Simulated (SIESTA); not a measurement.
ZrB:

```xyz
2
Lattice="3.2880 0.0000 0.0000 1.6440 2.8475 0.0000 1.6440 0.9492 2.6847" Properties=species:S:1:pos:R:3 pbc="T T T"
Zr    0.0000    0.0000    0.0000
B     3.2880    1.8984    1.3423
```

```yaml
Program: SIESTA 5.4.2
Task: relaxation of cell and atoms
Functional: PBE
Potentials_or_basis: PseudoDojo 0.4 standard (PBE files)
Basis: DZP (energy shift 0.003 Ry; two zetas on semicore shells)
Grid_cutoff: 800 Ry
Energy_shift: 0.003 Ry
k_mesh: 7 × 7 × 7
Occupations: fermi-dirac, width 0.05 eV
Spin: no spin polarisation
```

At the start: pressure 35.7 GPa; volume 12.57 Å³/atom.

Q: Where does the relaxation end?

A: Over 4 steps the energy falls by 216.7 meV/atom and the volume is 14.77 Å³/atom (+17.5 %); space group Fm-3m (No. 225, to 0.05 Å).

The path:
```csv
step,energy change (eV),largest force (eV/Å),pressure (GPa),volume (Å³)
1,0.0000,0.0000,35.69,25.14
2,-0.0735,0.0000,31.82,25.49
3,-0.4265,0.0000,3.69,28.93
4,-0.4334,0.0000,0.07,29.55
```

Final structure:
```
Zr B
1.0
     3.47012    0.00000    0.00000
     1.73506    3.00522    0.00000
     1.73506    1.00174    2.83334
Zr B
1 1
Direct
  0.00000 0.00000 0.00000
  0.50000 0.50000 0.50000
```

Caveat: the volume moved by over 15 %; the basis of atomic orbitals isn't converged, which shifts pressures, moduli and gaps.

The PBE cell relaxation behind this (2 atoms in its input) took 4.5 min on one thread of Arm Neoverse V1. Command: `siesta < ZrB.fdf > ZrB.out 2>&1`. The host was shared, so the time is rough.
